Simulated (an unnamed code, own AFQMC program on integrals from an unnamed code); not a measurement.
# TiCl+ (quintet): quantum Monte Carlo beside coupled cluster, def2-SVP

How near does AFQMC come to the top of the ladder for TiCl+ (quintet)?

Program: unnamed code, Gaussian basis, and an in-house AFQMC program on its integrals; all values are calculated. Level of theory: def2-SVP, frozen cores. These are calculated values, not measurements.

To be run: CCSD(T) on ROHF; PBE (unrestricted); CCSDT(Q) on ROHF; r2SCAN (unrestricted); PBE0 (unrestricted); B3LYP (unrestricted); wB97M-V (unrestricted); B2PLYP (unrestricted); Phaseless AFQMC, CISD trial on ROHF; CCSD(T) on UHF; CCSDT(Q) on UHF; CCSD(T) on UHF; CCSD(T) on UHF; PBE (unrestricted); r2SCAN (unrestricted); PBE0 (unrestricted); B3LYP (unrestricted); wB97M-V (unrestricted); B2PLYP (unrestricted); Phaseless AFQMC, CISD trial on UHF.

17 further runs of the same task are left out: 1 that didn't finish, 16 set aside as unsound or not needed. Runs told in other sessions of the task aren't counted.

**1. What is computed**

The geometry is a PBE0/def2-TZVP stationary point (not a proven minimum) of the parent state, kept for this charge and spin.

2 atoms, charge 1, spin multiplicity 5.

Atoms are counted from 1 here; the program's logs count them from 0.

No contacts short enough for the rule that draws bonds.

Geometry (Å):

```xyz
2
ClTi
Ti    0.0000    0.0000    0.0000
Cl    0.0000    0.0000    3.2806
```

**2. CCSD(T) on ROHF**

File in.yaml:

```yaml
crystal:
  periodic: [false, false, false]
  atoms:
    - {symbol: Ti, position_ang: [0.000000, 0.000000, 0.000000]}
    - {symbol: Cl, position_ang: [0.000000, 0.000000, 3.280600]}
basis:
  gaussian: {orbitals: def2-SVP}
total_charge: 1
magnetization: {spin_polarized: false, initial_magnetization: 4}
correlation: {method: ccsd_t, electrons: outside_noble_gas, hamiltonian_folder: ham}
```

On the command line:

```
$ dft run in.yaml --threads 1 --pin off --events-out ev --progress --plain --max-ram 15360MiB --backend cuda --devices 0, --max-vram 18GiB
```

Log, shortened:

```text
Functional definition: HF
  name "HF"
  cite "Fock, Z. Phys. 61, 126 (1930) doi:10.1007/BF01340294"
  parent pbe
[...]
508 factors; integrals over basis functions are off by at most 2.7e-4 eV
[...]
mean field -35576.35021429 eV, -1307.4067558590 hartree, gradient 1.9e-10 eV, S^2 6.000000; 50 other end points of the search recorded, 0 dependent functions left out
[...]
determinant -35576.35021429 eV, -1307.4067558590 hartree, with singles and doubles -35580.17866925 eV, -1307.5474489836 hartree
determinant -35576.35020286 eV, -1307.4067554387 hartree, with singles and doubles -35580.17865763 eV, -1307.5474485565 hartree
determinant -35576.33838131 eV, -1307.4063210049 hartree, with singles and doubles -35580.16444013 eV, -1307.5469260730 hartree
determinant -35576.33119331 eV, -1307.4060568509 hartree, with singles and doubles -35580.15605947 eV, -1307.5466180896 hartree
determinant -35576.28267095 eV, -1307.4042736871 hartree, with singles and doubles -35580.09684675 eV, -1307.5444420621 hartree
determinant -35576.28262682 eV, -1307.4042720652 hartree, with singles and doubles -35580.09678500 eV, -1307.5444397931 hartree
determinant -35576.05462925 eV, -1307.3958933091 hartree, with singles and doubles -35580.07877165 eV, -1307.5437778144 hartree
determinant -35576.04706511 eV, -1307.3956153321 hartree, with singles and doubles -35580.07610852 eV, -1307.5436799463 hartree
[...]
determinant -35575.81598328 eV, -1307.3871232314 hartree, with singles and doubles -35579.87761236 eV, -1307.5363853471 hartree
determinant -35575.81581150 eV, -1307.3871169185 hartree, with singles and doubles -35579.87222347 eV, -1307.5361873091 hartree
determinant -35575.73950586 eV, -1307.3843127379 hartree, with singles and doubles -35579.88623717 eV, -1307.5367023029 hartree
determinant -35575.72391614 eV, -1307.3837398263 hartree, with singles and doubles -35579.88354815 eV, -1307.5366034834 hartree
determinant -35575.58856018 eV, -1307.3787655867 hartree, with singles and doubles -35579.79134412 eV, -1307.5332150477 hartree
determinant -35575.58574678 eV, -1307.3786621962 hartree, with no singles and doubles
determinant -35575.57241152 eV, -1307.3781721342 hartree, with singles and doubles -35579.77747049 eV, -1307.5327052013 hartree
determinant -35575.42480604 eV, -1307.3727477329 hartree, with singles and doubles -35579.71582969 eV, -1307.5304399435 hartree
determinant -35575.41912546 eV, -1307.3725389755 hartree, with singles and doubles -35579.71380472 eV, -1307.5303655274 hartree
14 core orbitals not correlated: weight in the atoms' cores, before any rotation towards them, 1.000 or more for the frozen orbitals, at most 0.000 for the correlated occupied ones
reference -35576.35021429 eV, -1307.4067558590 hartree; 7, 3 occupied and 28, 32 virtual orbitals, 508 factors
second order -3.24695449 eV of doubles, -0.07464788 eV of singles
cycle   1  -3.83990172 eV  change   -1.9e-7 eV  update   9.4e-6
[...]
cycle   3  -3.83990419 eV  change   -2.0e-6 eV  update   9.0e-6
perturbative correction -0.04104491 eV, -0.0015083724 hartree
Total energy: -35580.23116339 eV, -1307.5493781078 hartree
```

Run time: 46 s. Hardware: 1 × NVIDIA H100 80GB HBM3 with 1 thread of AMD EPYC 7R13 (Zen 3), shared host; peak host memory 1.6 GiB.

From the report: correlation -3.8809 eV; T1 0.035; largest double amplitude 0.05.

This run also writes the integrals to the folder ham.

**3. PBE (unrestricted)**

File in.yaml:

```yaml
crystal:
  periodic: [false, false, false]
  atoms:
    - {symbol: Ti, position_ang: [0.000000, 0.000000, 0.000000]}
    - {symbol: Cl, position_ang: [0.000000, 0.000000, 3.280600]}
basis:
  gaussian: {orbitals: def2-SVP}
total_charge: 1
magnetization: {spin_polarized: true, initial_magnetization: 4}
hamiltonian: {xc: {name: PBE}}
output: {orbitals: {seedname: orbitals}}
```

On the command line:

```
$ dft run in.yaml --threads 1 --pin off --events-out ev --progress --plain --max-ram 5120MiB --backend cpu
```

Log, shortened:

```text
Functional definition: PBE
  name "PBE"
  cite "Perdew, Burke & Ernzerhof, Phys. Rev. Lett. 77, 3865 (1996) doi:10.1103/PhysRevLett.77.3865"
  parent pbe
[...]
575 factors; their error is unknown
[...]
mean field -35608.32082929 eV, -1308.5816542895 hartree, gradient 3.0e-6 eV, S^2 6.002210; 27 other end points of the search recorded, 0 dependent functions left out
reference -35608.32086297 eV, -1308.5816555275 hartree; 21, 17 occupied and 28, 32 virtual orbitals, 575 factors
Total energy: -35608.32086297 eV, -1308.5816555275 hartree
```

It took 68 s on 1 thread of AMD EPYC 7R13 (Zen 3), shared host; peak memory 1.6 GiB.

From the report: ⟨S²⟩ of the determinant 6.002 (pure quintet: 6.00).

**4. CCSDT(Q) on ROHF**

File in.yaml:

```yaml
crystal:
  periodic: [false, false, false]
  atoms:
    - {symbol: Ti, position_ang: [0.000000, 0.000000, 0.000000]}
    - {symbol: Cl, position_ang: [0.000000, 0.000000, 3.280600]}
basis:
  gaussian: {orbitals: def2-SVP}
total_charge: 1
magnetization: {spin_polarized: false, initial_magnetization: 4}
correlation: {method: ccsdt_q, electrons: outside_noble_gas}
```

On the command line:

```
$ dft run in.yaml --threads 1 --pin off --events-out ev --progress --plain --max-ram 15360MiB --backend cuda --devices 0, --max-vram 18GiB
```

Log, shortened:

```text
Functional definition: HF
  name "HF"
  cite "Fock, Z. Phys. 61, 126 (1930) doi:10.1007/BF01340294"
  parent pbe
[...]
843 factors; integrals over basis functions are off by at most 1.1e-7 eV
[...]
mean field -35576.35033001 eV, -1307.4067601115 hartree, gradient 1.5e-10 eV, S^2 6.000000; 47 other end points of the search recorded, 0 dependent functions left out
[...]
determinant -35576.35033001 eV, -1307.4067601115 hartree, with singles and doubles -35580.17879983 eV, -1307.5474537822 hartree
determinant -35576.35031858 eV, -1307.4067596915 hartree, with singles and doubles -35580.17878802 eV, -1307.5474533484 hartree
determinant -35576.33849323 eV, -1307.4063251178 hartree, with singles and doubles -35580.16456684 eV, -1307.5469307295 hartree
determinant -35576.33130540 eV, -1307.4060609700 hartree, with singles and doubles -35580.15618595 eV, -1307.5466227376 hartree
[...]
determinant -35575.58866215 eV, -1307.3787693339 hartree, with singles and doubles -35579.79146324 eV, -1307.5332194252 hartree
determinant -35575.58585187 eV, -1307.3786660579 hartree, with no singles and doubles
determinant -35575.42492496 eV, -1307.3727521034 hartree, with singles and doubles -35579.71595855 eV, -1307.5304446790 hartree
determinant -35575.41924446 eV, -1307.3725433485 hartree, with singles and doubles -35579.71393159 eV, -1307.5303701896 hartree
[...]
14 core orbitals not correlated: weight in the atoms' cores, before any rotation towards them, 1.000 or more for the frozen orbitals, at most 0.000 for the correlated occupied ones
reference -35576.35033001 eV, -1307.4067601115 hartree; 7, 3 occupied and 28, 32 virtual orbitals, 843 factors
second order -3.24696709 eV of doubles, -0.07464701 eV of singles
cycle   1  -3.72135893 eV  change   -4.0e-1 eV  update   3.8e-2
[...]
cycle  93  -3.89192443 eV  change   -1.4e-7 eV  update   1.1e-6
perturbative correction -0.00391168 eV, -0.0001437516 hartree
Total energy: -35580.24616612 eV, -1307.5499294480 hartree
```

It took 33 s on 1 × NVIDIA H100 80GB HBM3 with 1 thread of AMD EPYC 7R13 (Zen 3), shared host; peak host memory 1.6 GiB.

From the report: correlation -3.8958 eV; T1 0.042; largest double amplitude 0.09.

**5. r2SCAN (unrestricted)**

Edit in.yaml of step 4 so:

```diff
@@ -8,3 +8,3 @@
 total_charge: 1
-magnetization: {spin_polarized: false, initial_magnetization: 4}
-correlation: {method: ccsdt_q, electrons: outside_noble_gas}
+magnetization: {spin_polarized: true, initial_magnetization: 4}
+hamiltonian: {xc: {name: r2SCAN}}
```

On the command line:

```
$ dft run in.yaml --threads 1 --pin off --events-out ev --progress --plain --max-ram 5120MiB --backend cpu
```

Log, shortened:

```text
Functional definition: r2SCAN
  name "r2SCAN"
  cite "Furness, Kaplan, Ning, Perdew & Sun, J. Phys. Chem. Lett. 11, 8208 (2020) doi:10.1021/acs.jpclett.0c02405"
  cite "Furness, Kaplan, Ning, Perdew & Sun, J. Phys. Chem. Lett. 11, 9248 (2020) doi:10.1021/acs.jpclett.0c03077"
  parent r2scan
[...]
575 factors; their error is unknown
[...]
mean field -35618.35876768 eV, -1308.9505417214 hartree, gradient 2.0e-6 eV, S^2 6.004525; 22 other end points of the search recorded, 0 dependent functions left out
reference -35618.35877684 eV, -1308.9505420582 hartree; 21, 17 occupied and 28, 32 virtual orbitals, 575 factors
Total energy: -35618.35877684 eV, -1308.9505420582 hartree
```

It took 1.7 min on 1 thread of AMD EPYC 7R13 (Zen 3), shared host; peak memory 1.6 GiB.

From the report: ⟨S²⟩ of the determinant 6.005 (pure quintet: 6.00).

**6. PBE0 (unrestricted)**

Edit in.yaml of step 5 so:

```diff
@@ -9,2 +9,3 @@
 magnetization: {spin_polarized: true, initial_magnetization: 4}
-hamiltonian: {xc: {name: r2SCAN}}
+hamiltonian: {xc: {name: PBE0}}
+output: {orbitals: {seedname: orbitals}}
```

Launched as before.

Log, shortened:

```text
Functional definition: PBE0
  name "PBE0"
  cite "Adamo & Barone, J. Chem. Phys. 110, 6158 (1999) doi:10.1063/1.478522"
  cite "Perdew, Burke & Ernzerhof, Phys. Rev. Lett. 77, 3865 (1996) doi:10.1103/PhysRevLett.77.3865"
  parent pbe
[...]
508 factors; integrals over basis functions are off by at most 2.7e-4 eV
[...]
mean field -35610.46723821 eV, -1308.6605333625 hartree, gradient 5.1e-6 eV, S^2 6.002951; 9 other end points of the search recorded, 0 dependent functions left out
reference -35610.46726205 eV, -1308.6605342386 hartree; 21, 17 occupied and 28, 32 virtual orbitals, 508 factors
Total energy: -35610.46726205 eV, -1308.6605342386 hartree
```

It took 24 s on 1 thread of AMD EPYC 7R13 (Zen 3), shared host; peak memory 1.6 GiB.

From the report: ⟨S²⟩ of the determinant 6.003 (pure quintet: 6.00).

**7. B3LYP (unrestricted)**

Edit in.yaml of step 6 so:

```diff
@@ -9,3 +9,2 @@
 magnetization: {spin_polarized: true, initial_magnetization: 4}
-hamiltonian: {xc: {name: PBE0}}
-output: {orbitals: {seedname: orbitals}}
+hamiltonian: {xc: {name: B3LYP}}
```

The command is unchanged.

Log, shortened:

```text
Functional definition: B3LYP
  name "B3LYP"
  cite "Stephens, Devlin, Chabalowski & Frisch, J. Phys. Chem. 98, 11623 (1994) doi:10.1021/j100096a001"
  cite "Becke, Phys. Rev. A 38, 3098 (1988) doi:10.1103/PhysRevA.38.3098"
  cite "Lee, Yang & Parr, Phys. Rev. B 37, 785 (1988) doi:10.1103/PhysRevB.37.785"
  cite "Vosko, Wilk & Nusair, Can. J. Phys. 58, 1200 (1980) doi:10.1139/p80-159"
[...]
508 factors; integrals over basis functions are off by at most 2.7e-4 eV
[...]
mean field -35620.79441657 eV, -1309.0400501674 hartree, gradient 8.9e-6 eV, S^2 6.002339; 9 other end points of the search recorded, 0 dependent functions left out
reference -35620.79461256 eV, -1309.0400573697 hartree; 21, 17 occupied and 28, 32 virtual orbitals, 508 factors
Total energy: -35620.79461256 eV, -1309.0400573697 hartree
```

Wall time 29 s (1 thread of AMD EPYC 7R13 (Zen 3), shared host); peak memory 1.6 GiB.

From the report: ⟨S²⟩ of the determinant 6.002 (pure quintet: 6.00).

**8. wB97M-V (unrestricted)**

Edit in.yaml of step 7 so:

```diff
@@ -9,2 +9,3 @@
 magnetization: {spin_polarized: true, initial_magnetization: 4}
-hamiltonian: {xc: {name: B3LYP}}
+hamiltonian: {xc: {name: wB97M-V}}
+output: {orbitals: {seedname: orbitals}}
```

Same command.

Log, shortened:

```text
Functional definition: wB97M-V
  name "wB97M-V"
  cite "Mardirossian & Head-Gordon, J. Chem. Phys. 144, 214110 (2016) doi:10.1063/1.4952647"
  cite "Becke, J. Chem. Phys. 107, 8554 (1997) doi:10.1063/1.475007"
  cite "Vydrov & Van Voorhis, J. Chem. Phys. 133, 244103 (2010) doi:10.1063/1.3521275"
  # Of w^i u^j: cxij and so on, Table III.
[...]
  gx(w, u) = 1 - cx + cx01*u + cx10*w
  gss(w, u) = css00 + css04*u^4 + css10*w + css20*w^2 + css43*w^4*u^3
  gos(w, u) = cos00 + cos10*w + (cos20 + cos21*u)*w^2 + (cos60 + cos61*u)*w^6
[...]
      + integral(e_c_pw_mod_opposite_spin*gos(b97_w_opposite, b97_u_opposite)) + vv10(b, c)
508 factors; integrals over basis functions are off by at most 2.7e-4 eV
98 factors; integrals over basis functions are off by at most 3.3e-4 eV
[...]
mean field -35618.01475408 eV, -1308.9378994551 hartree, gradient 3.1e-6 eV, S^2 6.001756; 8 other end points of the search recorded, 0 dependent functions left out
reference -35618.01478651 eV, -1308.9379006468 hartree; 21, 17 occupied and 28, 32 virtual orbitals, 508 factors
Total energy: -35618.01478651 eV, -1308.9379006468 hartree
```

It took 4.4 min on 1 thread of AMD EPYC 7R13 (Zen 3), shared host; peak memory 1.6 GiB.

From the report: ⟨S²⟩ of the determinant 6.002 (pure quintet: 6.00).

**9. B2PLYP (unrestricted)**

Edit in.yaml of step 8 so:

```diff
@@ -9,3 +9,3 @@
 magnetization: {spin_polarized: true, initial_magnetization: 4}
-hamiltonian: {xc: {name: wB97M-V}}
-output: {orbitals: {seedname: orbitals}}
+hamiltonian: {xc: {name: B2PLYP}}
+correlation: {electrons: outside_noble_gas}
```

The command is unchanged.

Log, shortened:

```text
Functional definition: B2PLYP
  name "B2PLYP"
  cite "Grimme, J. Chem. Phys. 124, 034108 (2006) doi:10.1063/1.2148954"
  cite "Becke, Phys. Rev. A 38, 3098 (1988) doi:10.1103/PhysRevA.38.3098"
  cite "Lee, Yang & Parr, Phys. Rev. B 37, 785 (1988) doi:10.1103/PhysRevB.37.785"
[...]
508 factors; integrals over basis functions are off by at most 2.7e-4 eV
[...]
mean field -35608.18397902 eV, -1308.5766251352 hartree, gradient 1.3e-9 eV, S^2 6.004180; 8 other end points of the search recorded, 0 dependent functions left out
14 core orbitals not correlated: weight in the atoms' cores, before any rotation towards them, 1.000 or more for the frozen orbitals, at most 0.000 for the correlated occupied ones
reference -35608.18410315 eV, -1308.5766296966 hartree; 7, 3 occupied and 28, 32 virtual orbitals, 508 factors
second order -4.04731125 eV of doubles, -0.00000000 eV of singles
Total energy: -35609.27687718 eV, -1308.6167884017 hartree
```

It took 43 s on 1 thread of AMD EPYC 7R13 (Zen 3), shared host; peak memory 1.6 GiB.

From the report: ⟨S²⟩ of the determinant 6.004 (pure quintet: 6.00).

**10. Phaseless AFQMC, CISD trial on ROHF**

It reads the integrals that the CCSD(T) run on this determinant wrote.

On the command line:

```
$ afqmc ham --method phaseless --trial cisd --walkers 4000 --populations 20 --least-time 60 --time-step 0.005 --steps-per-block 50 --equilibration-blocks 40 --max-blocks 4000 --target-error 0.00019 --factor-cut 1e-05 --start spin_pure --seed 5811 --release-times 0.24,0.6,1.2,2,3,4.2 --release-step 0.04 --release-every 3 --taylor-order 6
```

Log:

```text
orbitals 35  electrons 7 3  factors 270 of 508
reference energy -1307.40675586 Eh
CCSD correlation -0.14111451 Eh in 50 cycles, weight of the determinant in the CISD state 0.9189
energy of the start -1307.547868 Eh
 block  time / (1/Eh)  mean weight  energy / Eh
     1     0.250  1.0001  -1307.546933
     2     0.500  0.9999  -1307.547593
     3     0.750  1.0002  -1307.548498
     4     1.000  0.9995  -1307.548783
     5     1.250  1.0000  -1307.549153
     6     1.500  1.0000  -1307.549229
     7     1.750  0.9999  -1307.549304
     8     2.000  1.0000  -1307.549454
     9     2.250  0.9999  -1307.549467
    10     2.500  0.9999  -1307.549244
    15     3.750  0.9999  -1307.549832
    22     5.500  0.9999  -1307.549583
    29     7.250  1.0001  -1307.549343
    36     9.000  0.9999  -1307.549071
    43    10.750  0.9997  -1307.549614
    50    12.500  0.9998  -1307.554326
    57    14.250  0.9998  -1307.549807
    64    16.000  1.0000  -1307.549443
    71    17.750  0.9995  -1307.550037
    78    19.500  0.9999  -1307.549203
    85    21.250  1.0001  -1307.549588
    92    23.000  0.9998  -1307.549521
    99    24.750  1.0000  -1307.548822
   106    26.500  0.9998  -1307.549312
   113    28.250  0.9999  -1307.548944
   120    30.000  1.0001  -1307.550051
   127    31.750  0.9998  -1307.549845
   134    33.500  0.9998  -1307.549514
   141    35.250  0.9999  -1307.549638
   148    37.000  0.9997  -1307.549664
   155    38.750  1.0000  -1307.549836
   162    40.500  0.9998  -1307.549715
   169    42.250  0.9998  -1307.548814
   176    44.000  1.0005  -1307.549996
   183    45.750  1.0003  -1307.549679
   190    47.500  1.0002  -1307.549946
   197    49.250  0.9996  -1307.544960
   204    51.000  0.9996  -1307.548918
   211    52.750  0.9995  -1307.549519
   218    54.500  0.9998  -1307.549290
   225    56.250  0.9999  -1307.549309
   232    58.000  1.0004  -1307.549263
   239    59.750  1.0001  -1307.549667
   246    61.500  0.9999  -1307.549574
   253    63.250  1.0004  -1307.549268
   260    65.000  1.0002  -1307.548881
   267    66.750  0.9999  -1307.549218
   274    68.500  1.0000  -1307.549124
error from the spread of 20 populations
released: time / (1/Eh)  energy / Eh  error  mean overlap
  0.24  -1307.547302  0.002343  0.9990
  0.60  -1307.549492  0.000268  0.9981
  1.20  -1307.547261  0.001653  0.9959
  2.00  -1307.550270  0.000469  0.9925
  3.00  -1307.549885  0.000270  0.9969
  4.20  -1307.567943  0.019219  0.9985
energy -1307.549470 +/- 0.000070 Eh
```

Energy -35580.2337 ± 0.0019 eV. Caveats: constraint bias not in the error.

**11. CCSD(T) on UHF**

Edit in.yaml of step 9 so:

```diff
@@ -9,3 +9,2 @@
 magnetization: {spin_polarized: true, initial_magnetization: 4}
-hamiltonian: {xc: {name: B2PLYP}}
-correlation: {electrons: outside_noble_gas}
+correlation: {method: ccsd_t, electrons: outside_noble_gas, hamiltonian_folder: ham}
```

On the command line:

```
$ dft run in.yaml --threads 1 --pin off --events-out ev --progress --plain --max-ram 15360MiB --backend cuda --devices 0, --max-vram 18GiB
```

Log, shortened:

```text
Functional definition: HF
  name "HF"
  cite "Fock, Z. Phys. 61, 126 (1930) doi:10.1007/BF01340294"
  parent pbe
[...]
508 factors; integrals over basis functions are off by at most 2.7e-4 eV
[...]
mean field -35576.53282798 eV, -1307.4134667883 hartree, gradient 2.2e-10 eV, S^2 6.007579; 48 other end points of the search recorded, 0 dependent functions left out
determinant -35576.53282798 eV, -1307.4134667883 hartree, with singles and doubles -35580.25331072 eV, -1307.5501920070 hartree
determinant -35576.53281559 eV, -1307.4134663330 hartree, with singles and doubles -35580.25329909 eV, -1307.5501915796 hartree
determinant -35576.52115036 eV, -1307.4130376435 hartree, with singles and doubles -35580.23899539 eV, -1307.5496659286 hartree
determinant -35576.51381849 eV, -1307.4127682022 hartree, with singles and doubles -35580.23060083 eV, -1307.5493574342 hartree
[...]
determinant -35575.99397689 eV, -1307.3936643760 hartree, with singles and doubles -35580.10799662 eV, -1307.5448518123 hartree
determinant -35575.71126233 eV, -1307.3832748073 hartree, with singles and doubles -35579.86596692 eV, -1307.5359573848 hartree
determinant -35575.59712873 eV, -1307.3790804751 hartree, with singles and doubles -35579.76502532 eV, -1307.5322478496 hartree
determinant -35575.59105120 eV, -1307.3788571300 hartree, with singles and doubles -35579.76190577 eV, -1307.5321332084 hartree
14 core orbitals not correlated: weight in the atoms' cores, before any rotation towards them, 1.000 or more for the frozen orbitals, at most 0.000 for the correlated occupied ones
reference -35576.53281559 eV, -1307.4134663330 hartree; 7, 3 occupied and 28, 32 virtual orbitals, 508 factors
second order -3.19638956 eV of doubles, -0.00000000 eV of singles
cycle   1  -3.72973041 eV  change    1.7e-6 eV  update   6.5e-6
perturbative correction -0.03851566 eV, -0.0014154243 hartree
Total energy: -35580.30106166 eV, -1307.5519468216 hartree
```

It took 30 s on 1 × NVIDIA H100 80GB HBM3 with 1 thread of AMD EPYC 7R13 (Zen 3), shared host; peak host memory 1.6 GiB.

From the report: ⟨S²⟩ of the determinant 6.008 (pure quintet: 6.00); correlation -3.7682 eV; T1 0.030; largest double amplitude 0.05.

This run also writes the integrals to the folder ham.

[end of part 1 of 2]
